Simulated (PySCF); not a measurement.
# Es⁵⁵⁺, Es⁵⁶⁺: ionisation energy in even-tempered 18s14p8d4f3g

Each state of einsteinium is computed at each level; their differences give the ionisation energy. How far do the methods differ?

The numbers are computed with PySCF 2.14.0 (unrestricted determinants in a Gaussian basis, no spin-orbit coupling in the energies), except any that are marked as measured or tabulated.

## 1. Starting point

| Property | Result |
| --- | --- |
| Element | einsteinium (Z = 99) |
| Basis | an even-tempered Gaussian basis (18 s from 8 bohr⁻², ratio 2.5; 14 p from 10 bohr⁻², ratio 2.5; 8 d from 10 bohr⁻², ratio 2.5; 4 f from 48 bohr⁻², ratio 2.7; 3 g from 72 bohr⁻², ratio 2.7) |
| Hamiltonian | scalar relativity by spin-free X2C-1e |
| State 1 | Es⁵⁵⁺: [Kr] 4d8, high-spin 3F determinant |
| State 2 | Es⁵⁶⁺: [Kr] 4d7, high-spin 4F determinant |
| Methods | UHF, LDA, PBE, PBE0, r2SCAN, MP2 |
| Core shells frozen in the correlated runs | outer shells: [Ar] 3d10 (for Es⁵⁵⁺) |

Outer shells as boxes (Hund's rule):

Es55+ [Kr] 4d8
```
[Kr] core
4d [↑↓][↑↓][↑↓][↑ ][↑ ]
```

Es56+ [Kr] 4d7
```
[Kr] core
4d [↑↓][↑↓][↑ ][↑ ][↑ ]
```

One driver process ran all states and methods and kept the integrals in memory. Each run is shown as the PySCF script that is equivalent to it; the logs are those of the runs themselves. The driver starts from symmetry-adapted Hartree-Fock orbitals, holds the occupation by maximum overlap and uses a logarithmic radial grid for functionals, so a plain start would take other cycles.

The integrals over 155 functions and the set-up took 1.3 s of CPU time.

## 2. Es⁵⁵⁺: the ladder of methods

UHF:

input.py reads:

```python
from pyscf import gto, scf, dft, mp, cc
mol = gto.M(atom="Es 0 0 0", charge=55, spin=2, symmetry="D2h",
            basis=gto.etbs([(0, 18, 8, 2.5), (1, 14, 10, 2.5), (2, 8, 10, 2.5), (3, 4, 48, 2.7), (4, 3, 72, 2.7)]),
            nucmod="G")
mf = scf.UHF(mol).sfx2c1e()
mf.irrep_nelec = {'Ag': (8, 6), 'B1g': (2, 2), 'B2g': (2, 2), 'B3g': (2, 2), 'B1u': (3, 3), 'B2u': (3, 3), 'B3u': (3, 3)}
mf.kernel()
```

The program printed:

```text
damping factor = 0
level_shift factor = 0
DIIS = <class 'pyscf.scf.diis.CDIIS'>
diis_start_cycle = 1
diis_space = 10
diis_damp = 0
SCF conv_tol = 1e-09
SCF conv_tol_grad = None
number electrons alpha = 23  beta = 21
cycle= 1 E= -31596.4663625472  delta_E= -0.00719  |g|= 0.0461  |ddm|= 0.0208
cycle= 2 E= -31596.4664031419  delta_E= -4.06e-05  |g|= 0.00389  |ddm|= 0.00154
cycle= 3 E= -31596.4664034361  delta_E= -2.94e-07  |g|= 8.21e-05  |ddm|= 0.000142
cycle= 4 E= -31596.4664034361  delta_E= -4.73e-11  |g|= 1.05e-05  |ddm|= 2.43e-06
converged SCF energy = -31596.4664034361  <S^2> = 2.0002132  2S+1 = 3.0001421
```

It used 20 s of CPU time after the integrals (shared host).

The occupied shells:

| shell | electrons | mean orbital energy (eV) | spread (eV) | rms radius (bohr) |
| --- | --- | --- | --- | --- |
| 1s α | 1 | -142206.0 | 0 | 0.0136 |
| 1s β | 1 | -142205.8 | 0 | 0.0136 |
| 2s α | 1 | -29889.9 | 0 | 0.0551 |
| 2s β | 1 | -29883.6 | 0 | 0.0551 |
| 2p α | 3 | -24931.7 | 0 | 0.0531 |
| 2p β | 3 | -24924.6 | 0 | 0.0531 |
| 3s α | 1 | -9898.9 | 0 | 0.140 |
| 3s β | 1 | -9895.9 | 0 | 0.140 |
| 3p α | 3 | -8515.2 | 0 | 0.146 |
| 3p β | 3 | -8511.8 | 0 | 0.146 |
| 3d α | 5 | -7363.5 | 2.726 | 0.134 |
| 3d β | 5 | -7356.3 | 9.205 | 0.134 |
| 4s α | 1 | -4461.6 | 0 | 0.284 |
| 4s β | 1 | -4444.1 | 0 | 0.284 |
| 4p α | 3 | -3957.5 | 0 | 0.303 |
| 4p β | 3 | -3937.1 | 0 | 0.303 |
| 4d α | 5 | -3494.0 | 4.882 | 0.304 |
| 4d β | 3 | -3485.2 | 0 | 0.304 |

⟨S²⟩ = 2.000, ⟨L²⟩ = 12.00.

Spin-orbit constants on these orbitals (cm⁻¹; bare nucleus, screened nucleus, mean field): 4d 291400, 262000, 256800. To first order in LS coupling the lowest level has J = 4 and lies 47.8 eV below the centre of the term.

Spin-orbit coupling is strong in this species (close to jj coupling), so the high-spin LS determinant is a model state, not a physical level.

LDA:

input.py differs from the last one in:

```diff
@@ -4,3 +4,3 @@
             nucmod="G")
-mf = scf.UHF(mol).sfx2c1e()
+mf = dft.UKS(mol, xc="LDA,VWN").sfx2c1e()
 mf.irrep_nelec = {'Ag': (8, 6), 'B1g': (2, 2), 'B2g': (2, 2), 'B3g': (2, 2), 'B1u': (3, 3), 'B2u': (3, 3), 'B3u': (3, 3)}
```

The program printed:

```text
damping factor = 0
level_shift factor = 0
DIIS = <class 'pyscf.scf.diis.CDIIS'>
diis_start_cycle = 1
diis_space = 10
diis_damp = 0
SCF conv_tol = 1e-09
SCF conv_tol_grad = None
number electrons alpha = 23  beta = 21
XC functionals = LDA,VWN
    P. A. M. Dirac.,  Math. Proc. Cambridge Philos. Soc. 26, 376 (1930)
    F. Bloch.,  Z. Phys. 57, 545 (1929)
    S. H. Vosko, L. Wilk, and M. Nusair.,  Can. J. Phys. 58, 1200 (1980)
cycle= 1 E= -31583.2866876209  delta_E= -0.0518  |g|= 0.129  |ddm|= 0.063
cycle= 2 E= -31583.2867043719  delta_E= -1.68e-05  |g|= 0.0117  |ddm|= 0.00188
cycle= 3 E= -31583.2867047151  delta_E= -3.43e-07  |g|= 0.000922  |ddm|= 0.00025
cycle= 4 E= -31583.2867047193  delta_E= -4.25e-09  |g|= 3.05e-05  |ddm|= 3.5e-05
cycle= 5 E= -31583.2867047193  delta_E= 2.18e-11  |g|= 9.27e-08  |ddm|= 1.61e-06
converged SCF energy = -31583.2867047193  <S^2> = 2.0000103  2S+1 = 3.0000069
```

It used 1.8 s of CPU time after the integrals (shared host).

PBE:

input.py differs from the last one in:

```diff
@@ -4,3 +4,3 @@
             nucmod="G")
-mf = dft.UKS(mol, xc="LDA,VWN").sfx2c1e()
+mf = dft.UKS(mol, xc="PBE").sfx2c1e()
 mf.irrep_nelec = {'Ag': (8, 6), 'B1g': (2, 2), 'B2g': (2, 2), 'B3g': (2, 2), 'B1u': (3, 3), 'B2u': (3, 3), 'B3u': (3, 3)}
```

The program printed:

```text
damping factor = 0
level_shift factor = 0
DIIS = <class 'pyscf.scf.diis.CDIIS'>
diis_start_cycle = 1
diis_space = 10
diis_damp = 0
SCF conv_tol = 1e-09
SCF conv_tol_grad = None
number electrons alpha = 23  beta = 21
XC functionals = PBE
    J. P. Perdew, K. Burke, and M. Ernzerhof.,  Phys. Rev. Lett. 77, 3865 (1996)
    J. P. Perdew, K. Burke, and M. Ernzerhof.,  Phys. Rev. Lett. 78, 1396 (1997)
    J. P. Perdew, K. Burke, and M. Ernzerhof.,  Phys. Rev. Lett. 77, 3865 (1996)
    J. P. Perdew, K. Burke, and M. Ernzerhof.,  Phys. Rev. Lett. 78, 1396 (1997)
cycle= 1 E= -31603.5294560792  delta_E= -0.0454  |g|= 0.0613  |ddm|= 0.0426
cycle= 2 E= -31603.5294642294  delta_E= -8.15e-06  |g|= 0.00488  |ddm|= 0.00273
cycle= 3 E= -31603.5294643975  delta_E= -1.68e-07  |g|= 0.000888  |ddm|= 0.000295
cycle= 4 E= -31603.5294644015  delta_E= -3.96e-09  |g|= 1.38e-05  |ddm|= 3.13e-05
cycle= 5 E= -31603.5294644015  delta_E= 1.09e-11  |g|= 2.81e-07  |ddm|= 1.06e-06
converged SCF energy = -31603.5294644015  <S^2> = 2.0000225  2S+1 = 3.000015
```

It used 2.5 s of CPU time after the integrals (shared host).

PBE0:

input.py differs from the last one in:

```diff
@@ -4,3 +4,3 @@
             nucmod="G")
-mf = dft.UKS(mol, xc="PBE").sfx2c1e()
+mf = dft.UKS(mol, xc="PBE0").sfx2c1e()
 mf.irrep_nelec = {'Ag': (8, 6), 'B1g': (2, 2), 'B2g': (2, 2), 'B3g': (2, 2), 'B1u': (3, 3), 'B2u': (3, 3), 'B3u': (3, 3)}
```

The program printed:

```text
damping factor = 0
level_shift factor = 0
DIIS = <class 'pyscf.scf.diis.CDIIS'>
diis_start_cycle = 1
diis_space = 10
diis_damp = 0
SCF conv_tol = 1e-09
SCF conv_tol_grad = None
number electrons alpha = 23  beta = 21
XC functionals = PBE0
    C. Adamo and V. Barone.,  J. Chem. Phys. 110, 6158 (1999)
    M. Ernzerhof and G. E. Scuseria.,  J. Chem. Phys. 110, 5029 (1999)
cycle= 1 E= -31602.4366873685  delta_E= -0.0263  |g|= 0.0428  |ddm|= 0.0318
cycle= 2 E= -31602.436692628  delta_E= -5.26e-06  |g|= 0.00328  |ddm|= 0.00202
cycle= 3 E= -31602.436692696  delta_E= -6.8e-08  |g|= 0.000552  |ddm|= 0.000169
cycle= 4 E= -31602.4366926974  delta_E= -1.43e-09  |g|= 6.5e-06  |ddm|= 1.83e-05
cycle= 5 E= -31602.4366926974  delta_E= -3.64e-12  |g|= 4.29e-07  |ddm|= 4.95e-07
converged SCF energy = -31602.4366926974  <S^2> = 2.0000517  2S+1 = 3.0000345
```

CPU time 4.8 s on a shared host, the integrals not counted.

r2SCAN:

input.py differs from the last one in:

```diff
@@ -4,3 +4,3 @@
             nucmod="G")
-mf = dft.UKS(mol, xc="PBE0").sfx2c1e()
+mf = dft.UKS(mol, xc="R2SCAN").sfx2c1e()
 mf.irrep_nelec = {'Ag': (8, 6), 'B1g': (2, 2), 'B2g': (2, 2), 'B3g': (2, 2), 'B1u': (3, 3), 'B2u': (3, 3), 'B3u': (3, 3)}
```

The program printed:

```text
damping factor = 0
level_shift factor = 0
DIIS = <class 'pyscf.scf.diis.CDIIS'>
diis_start_cycle = 1
diis_space = 10
diis_damp = 0
SCF conv_tol = 1e-09
SCF conv_tol_grad = None
number electrons alpha = 23  beta = 21
XC functionals = R2SCAN
    J. W. Furness, A. D. Kaplan, J. Ning, J. P. Perdew, and J. Sun.,  J. Phys. Chem. Lett. 11, 8208-8215 (2020)
    J. W. Furness, A. D. Kaplan, J. Ning, J. P. Perdew, and J. Sun.,  J. Phys. Chem. Lett. 11, 9248-9248 (2020)
    J. W. Furness, A. D. Kaplan, J. Ning, J. P. Perdew, and J. Sun.,  J. Phys. Chem. Lett. 11, 8208-8215 (2020)
    J. W. Furness, A. D. Kaplan, J. Ning, J. P. Perdew, and J. Sun.,  J. Phys. Chem. Lett. 11, 9248-9248 (2020)
cycle= 1 E= -31602.3694613155  delta_E= -0.0233  |g|= 0.0533  |ddm|= 0.0346
cycle= 2 E= -31602.3694634303  delta_E= -2.11e-06  |g|= 0.0012  |ddm|= 0.000781
cycle= 3 E= -31602.3694634334  delta_E= -3.11e-09  |g|= 0.000112  |ddm|= 1.96e-05
cycle= 4 E= -31602.3694634334  delta_E= -2.18e-11  |g|= 1.18e-05  |ddm|= 3.37e-06
converged SCF energy = -31602.3694634334  <S^2> = 2.0000686  2S+1 = 3.0000458
```

CPU time 4.2 s on a shared host, the integrals not counted.

MP2 (outer shells):

input.py differs from the last one in:

```diff
@@ -4,4 +4,5 @@
             nucmod="G")
-mf = dft.UKS(mol, xc="R2SCAN").sfx2c1e()
+mf = scf.UHF(mol).sfx2c1e()
 mf.irrep_nelec = {'Ag': (8, 6), 'B1g': (2, 2), 'B2g': (2, 2), 'B3g': (2, 2), 'B1u': (3, 3), 'B2u': (3, 3), 'B3u': (3, 3)}
 mf.kernel()
+mp.UMP2(mf, frozen=14).kernel()
```

This step left no log, only its results.

It used 2.9 s of CPU time after the integrals (shared host).

With 16 electrons correlated, the MP2 correlation energy is -0.33206 hartree (-0.10314 same spin, -0.22893 opposite spin); the SCS form gives -0.30909. Largest pairs of shells: 4p-4d -0.1263, 4d-4d -0.1224, 4p-4p -0.0329, 4s-4d -0.0277, 4s-4p -0.0195.

Radial density 4πr²ρ of Es⁵⁵⁺ at UHF, without picture-change correction:

| r (bohr) | density | spin density |
| --- | --- | --- |
| 0.000316 | 17.0 | 0.000 |
| 0.000531 | 29.9 | 0.000 |
| 0.000894 | 50.5 | -0.001 |
| 0.00150 | 80.7 | -0.001 |
| 0.00253 | 119 | -0.001 |
| 0.00425 | 152 | -0.001 |
| 0.00715 | 158 | 0.000 |
| 0.0120 | 133 | 0.008 |
| 0.0202 | 141 | 0.088 |
| 0.0340 | 197 | 0.681 |
| 0.0573 | 162 | 2.860 |
| 0.0963 | 182 | 3.230 |
| 0.162 | 100 | 0.455 |
| 0.272 | 84.5 | 9.467 |
| 0.458 | 11.6 | 1.523 |
| 0.771 | 0.0430 | 0.007 |

## 3. Es⁵⁶⁺

UHF:

input.py reads:

```python
from pyscf import gto, scf, dft, mp, cc
mol = gto.M(atom="Es 0 0 0", charge=56, spin=3, symmetry="D2h",
            basis=gto.etbs([(0, 18, 8, 2.5), (1, 14, 10, 2.5), (2, 8, 10, 2.5), (3, 4, 48, 2.7), (4, 3, 72, 2.7)]),
            nucmod="G")
mf = scf.UHF(mol).sfx2c1e()
mf.irrep_nelec = {'Ag': (8, 7), 'B1g': (2, 2), 'B2g': (2, 1), 'B3g': (2, 1), 'B1u': (3, 3), 'B2u': (3, 3), 'B3u': (3, 3)}
mf.kernel()
```

The program printed:

```text
damping factor = 0
level_shift factor = 0
DIIS = <class 'pyscf.scf.diis.CDIIS'>
diis_start_cycle = 1
diis_space = 10
diis_damp = 0
SCF conv_tol = 1e-09
SCF conv_tol_grad = None
number electrons alpha = 23  beta = 20
cycle= 1 E= -31468.5123738584  delta_E= -0.00748  |g|= 0.0481  |ddm|= 0.0214
cycle= 2 E= -31468.5124181573  delta_E= -4.43e-05  |g|= 0.00414  |ddm|= 0.00162
cycle= 3 E= -31468.5124184925  delta_E= -3.35e-07  |g|= 8.16e-05  |ddm|= 0.000153
cycle= 4 E= -31468.5124184926  delta_E= -7.64e-11  |g|= 1e-05  |ddm|= 2.38e-06
converged SCF energy = -31468.5124184926  <S^2> = 3.7502367  2S+1 = 4.0001184
```

It used 20 s of CPU time after the integrals (shared host).

Orbital energies by shell (radii are means over both spins):

| shell | electrons | mean orbital energy (eV) | spread (eV) | rms radius (bohr) |
| --- | --- | --- | --- | --- |
| 1s α | 1 | -142319.2 | 0 | 0.0136 |
| 1s β | 1 | -142318.9 | 0 | 0.0136 |
| 2s α | 1 | -30002.9 | 0 | 0.0551 |
| 2s β | 1 | -29993.3 | 0 | 0.0551 |
| 2p α | 3 | -25044.8 | 0 | 0.0531 |
| 2p β | 3 | -25034.1 | 0 | 0.0531 |
| 3s α | 1 | -10000.0 | 0 | 0.140 |
| 3s β | 1 | -9995.5 | 0 | 0.140 |
| 3p α | 3 | -8615.8 | 0 | 0.146 |
| 3p β | 3 | -8610.5 | 0 | 0.146 |
| 3d α | 5 | -7466.0 | 2.751 | 0.134 |
| 3d β | 5 | -7455.2 | 9.272 | 0.134 |
| 4s α | 1 | -4547.1 | 0 | 0.283 |
| 4s β | 1 | -4520.7 | 0 | 0.283 |
| 4p α | 3 | -4040.6 | 0 | 0.302 |
| 4p β | 3 | -4009.9 | 0 | 0.302 |
| 4d α | 5 | -3577.2 | 4.914 | 0.303 |
| 4d β | 2 | -3564.0 | 0 | 0.303 |

⟨S²⟩ = 3.750, ⟨L²⟩ = 12.00.

Spin-orbit constants on these orbitals (cm⁻¹; bare nucleus, screened nucleus, mean field): 4d 294900, 265100, 260100. To first order in LS coupling the lowest level has J = 9/2 and lies 48.4 eV below the centre of the term.

Spin-orbit coupling is strong in this species (close to jj coupling), so the high-spin LS determinant is a model state, not a physical level.

LDA:

input.py differs from the last one in:

```diff
@@ -4,3 +4,3 @@
             nucmod="G")
-mf = scf.UHF(mol).sfx2c1e()
+mf = dft.UKS(mol, xc="LDA,VWN").sfx2c1e()
 mf.irrep_nelec = {'Ag': (8, 7), 'B1g': (2, 2), 'B2g': (2, 1), 'B3g': (2, 1), 'B1u': (3, 3), 'B2u': (3, 3), 'B3u': (3, 3)}
```

The program printed:

```text
damping factor = 0
level_shift factor = 0
DIIS = <class 'pyscf.scf.diis.CDIIS'>
diis_start_cycle = 1
diis_space = 10
diis_damp = 0
SCF conv_tol = 1e-09
SCF conv_tol_grad = None
number electrons alpha = 23  beta = 20
XC functionals = LDA,VWN
    P. A. M. Dirac.,  Math. Proc. Cambridge Philos. Soc. 26, 376 (1930)
    F. Bloch.,  Z. Phys. 57, 545 (1929)
    S. H. Vosko, L. Wilk, and M. Nusair.,  Can. J. Phys. 58, 1200 (1980)
cycle= 1 E= -31455.261148281  delta_E= -0.0509  |g|= 0.128  |ddm|= 0.0603
cycle= 2 E= -31455.2611650044  delta_E= -1.67e-05  |g|= 0.0118  |ddm|= 0.00188
cycle= 3 E= -31455.2611653595  delta_E= -3.55e-07  |g|= 0.000907  |ddm|= 0.000256
cycle= 4 E= -31455.2611653634  delta_E= -3.88e-09  |g|= 2.58e-05  |ddm|= 3.32e-05
cycle= 5 E= -31455.2611653634  delta_E= -3.64e-12  |g|= 8.29e-08  |ddm|= 1.33e-06
converged SCF energy = -31455.2611653634  <S^2> = 3.7500124  2S+1 = 4.0000062
```

It used 1.7 s of CPU time after the integrals (shared host).

PBE:

input.py differs from the last one in:

```diff
@@ -4,3 +4,3 @@
             nucmod="G")
-mf = dft.UKS(mol, xc="LDA,VWN").sfx2c1e()
+mf = dft.UKS(mol, xc="PBE").sfx2c1e()
 mf.irrep_nelec = {'Ag': (8, 7), 'B1g': (2, 2), 'B2g': (2, 1), 'B3g': (2, 1), 'B1u': (3, 3), 'B2u': (3, 3), 'B3u': (3, 3)}
```

The program printed:

```text
damping factor = 0
level_shift factor = 0
DIIS = <class 'pyscf.scf.diis.CDIIS'>
diis_start_cycle = 1
diis_space = 10
diis_damp = 0
SCF conv_tol = 1e-09
SCF conv_tol_grad = None
number electrons alpha = 23  beta = 20
XC functionals = PBE
    J. P. Perdew, K. Burke, and M. Ernzerhof.,  Phys. Rev. Lett. 77, 3865 (1996)
    J. P. Perdew, K. Burke, and M. Ernzerhof.,  Phys. Rev. Lett. 78, 1396 (1997)
    J. P. Perdew, K. Burke, and M. Ernzerhof.,  Phys. Rev. Lett. 77, 3865 (1996)
    J. P. Perdew, K. Burke, and M. Ernzerhof.,  Phys. Rev. Lett. 78, 1396 (1997)
cycle= 1 E= -31475.5007733983  delta_E= -0.045  |g|= 0.0603  |ddm|= 0.0413
cycle= 2 E= -31475.5007800391  delta_E= -6.64e-06  |g|= 0.0041  |ddm|= 0.0025
cycle= 3 E= -31475.500780151  delta_E= -1.12e-07  |g|= 0.000735  |ddm|= 0.000246
cycle= 4 E= -31475.5007801535  delta_E= -2.53e-09  |g|= 1.04e-05  |ddm|= 2.54e-05
cycle= 5 E= -31475.5007801536  delta_E= -5.46e-11  |g|= 2.88e-07  |ddm|= 8.28e-07
converged SCF energy = -31475.5007801536  <S^2> = 3.750026  2S+1 = 4.000013
```

CPU time 2.4 s on a shared host, the integrals not counted.

PBE0:

input.py differs from the last one in:

```diff
@@ -4,3 +4,3 @@
             nucmod="G")
-mf = dft.UKS(mol, xc="PBE").sfx2c1e()
+mf = dft.UKS(mol, xc="PBE0").sfx2c1e()
 mf.irrep_nelec = {'Ag': (8, 7), 'B1g': (2, 2), 'B2g': (2, 1), 'B3g': (2, 1), 'B1u': (3, 3), 'B2u': (3, 3), 'B3u': (3, 3)}
```

The program printed:

```text
damping factor = 0
level_shift factor = 0
DIIS = <class 'pyscf.scf.diis.CDIIS'>
diis_start_cycle = 1
diis_space = 10
diis_damp = 0
SCF conv_tol = 1e-09
SCF conv_tol_grad = None
number electrons alpha = 23  beta = 20
XC functionals = PBE0
    C. Adamo and V. Barone.,  J. Chem. Phys. 110, 6158 (1999)
    M. Ernzerhof and G. E. Scuseria.,  J. Chem. Phys. 110, 5029 (1999)
cycle= 1 E= -31474.4046903527  delta_E= -0.0262  |g|= 0.0422  |ddm|= 0.031
cycle= 2 E= -31474.4046949184  delta_E= -4.57e-06  |g|= 0.00275  |ddm|= 0.00183
cycle= 3 E= -31474.4046949631  delta_E= -4.48e-08  |g|= 0.000457  |ddm|= 0.000138
cycle= 4 E= -31474.404694964  delta_E= -8.62e-10  |g|= 4.72e-06  |ddm|= 1.48e-05
converged SCF energy = -31474.404694964  <S^2> = 3.750058  2S+1 = 4.000029
```

CPU time 4 s on a shared host, the integrals not counted.

r2SCAN:

input.py differs from the last one in:

```diff
@@ -4,3 +4,3 @@
             nucmod="G")
-mf = dft.UKS(mol, xc="PBE0").sfx2c1e()
+mf = dft.UKS(mol, xc="R2SCAN").sfx2c1e()
 mf.irrep_nelec = {'Ag': (8, 7), 'B1g': (2, 2), 'B2g': (2, 1), 'B3g': (2, 1), 'B1u': (3, 3), 'B2u': (3, 3), 'B3u': (3, 3)}
```

The program printed:

```text
damping factor = 0
level_shift factor = 0
DIIS = <class 'pyscf.scf.diis.CDIIS'>
diis_start_cycle = 1
diis_space = 10
diis_damp = 0
SCF conv_tol = 1e-09
SCF conv_tol_grad = None
number electrons alpha = 23  beta = 20
XC functionals = R2SCAN
    J. W. Furness, A. D. Kaplan, J. Ning, J. P. Perdew, and J. Sun.,  J. Phys. Chem. Lett. 11, 8208-8215 (2020)
    J. W. Furness, A. D. Kaplan, J. Ning, J. P. Perdew, and J. Sun.,  J. Phys. Chem. Lett. 11, 9248-9248 (2020)
    J. W. Furness, A. D. Kaplan, J. Ning, J. P. Perdew, and J. Sun.,  J. Phys. Chem. Lett. 11, 8208-8215 (2020)
    J. W. Furness, A. D. Kaplan, J. Ning, J. P. Perdew, and J. Sun.,  J. Phys. Chem. Lett. 11, 9248-9248 (2020)
cycle= 1 E= -31474.3191663781  delta_E= -0.0231  |g|= 0.0533  |ddm|= 0.0334
cycle= 2 E= -31474.31916846  delta_E= -2.08e-06  |g|= 0.00135  |ddm|= 0.00073
cycle= 3 E= -31474.3191684649  delta_E= -4.88e-09  |g|= 0.000159  |ddm|= 2.84e-05
cycle= 4 E= -31474.319168465  delta_E= -7.64e-11  |g|= 1.13e-05  |ddm|= 4.78e-06
converged SCF energy = -31474.319168465  <S^2> = 3.7500704  2S+1 = 4.0000352
```

It used 4.3 s of CPU time after the integrals (shared host).

MP2 (outer shells):

input.py differs from the last one in:

```diff
@@ -4,4 +4,5 @@
             nucmod="G")
-mf = dft.UKS(mol, xc="R2SCAN").sfx2c1e()
+mf = scf.UHF(mol).sfx2c1e()
 mf.irrep_nelec = {'Ag': (8, 7), 'B1g': (2, 2), 'B2g': (2, 1), 'B3g': (2, 1), 'B1u': (3, 3), 'B2u': (3, 3), 'B3u': (3, 3)}
 mf.kernel()
+mp.UMP2(mf, frozen=14).kernel()
```

No log was kept for this step.

CPU time 2.7 s on a shared host, the integrals not counted.

With 15 electrons correlated, the MP2 correlation energy is -0.31669 hartree (-0.09961 same spin, -0.21708 opposite spin); the SCS form gives -0.29370. Largest pairs of shells: 4p-4d -0.1348, 4d-4d -0.0915, 4p-4p -0.0404, 4s-4d -0.0250, 4s-4p -0.0217.

Radial density 4πr²ρ of Es⁵⁶⁺ at UHF, without picture-change correction:

| r (bohr) | density | spin density |
| --- | --- | --- |
| 0.000316 | 17.0 | 0.000 |
| 0.000531 | 29.9 | 0.000 |
| 0.000894 | 50.5 | -0.001 |
| 0.00150 | 80.7 | -0.001 |
| 0.00253 | 119 | -0.002 |
| 0.00425 | 152 | -0.002 |
| 0.00715 | 158 | -0.001 |
| 0.0120 | 133 | 0.012 |
| 0.0202 | 141 | 0.133 |
| 0.0340 | 197 | 1.035 |
| 0.0573 | 161 | 4.343 |
| 0.0963 | 181 | 4.876 |
| 0.162 | 100 | 0.719 |
| 0.272 | 80.1 | 14.289 |
| 0.458 | 10.5 | 2.209 |
| 0.771 | 0.0371 | 0.010 |

## 4. Orbital energies side by side

Highest occupied Hartree-Fock shell of each state: Es⁵⁵⁺ 4d β at -3485.2 eV; Es⁵⁶⁺ 4d β at -3564.0 eV.

## 5. The energy differences

Ionisation energy: Es⁵⁵⁺ [Kr] 4d8 (3F) → Es⁵⁶⁺ [Kr] 4d7 (4F).

| method | value (eV) | less the reference (eV) | CPU time, both states (s) |
| --- | --- | --- | --- |
| UHF | 3481.8 | +32.8 | 40 |
| LDA | 3483.8 | +34.8 | 3.5 |
| PBE | 3483.8 | +34.8 | 4.9 |
| PBE0 | 3483.9 | +34.9 | 8.8 |
| r2SCAN | 3484.4 | +35.4 | 8.5 |
| MP2 (outer shells) | 3482.2 | +33.2 | 45 |
| SCS-MP2 (outer shells) | 3482.2 | +33.2 | 45 |

Reference: 3449 ± 5 eV (theoretical estimate listed by NIST; NIST Atomic Spectra Database, ionization energies). Spin-orbit coupling is strong in these open shells (close to jj coupling). The scalar numbers leave it out, so it can dominate the gap to the real levels. For this ion Breit and QED terms and the two-electron picture change, all absent here, are large against electron correlation.

Times are CPU seconds on a shared host without the integrals; correlated rows include their Hartree-Fock run, whose time holds the symmetry-adapted start and any spin-orbit constants, while functionals begin from orbitals already made.

## 6. Outcome

```
                quantity                                                         value
ionisation energy, Es⁵⁵⁺  UHF 3481.8, MP2 (outer shells) 3482.2 eV; reference 3449 ± 5
```

The methods span 2.621 eV, from UHF (3481.8) to r2SCAN (3484.4). The reference is uncertain or not like for like (spin-orbit coupling or other relativistic terms), so no ranking of close methods is drawn. All values hold for this basis alone; no basis-set limit was taken.
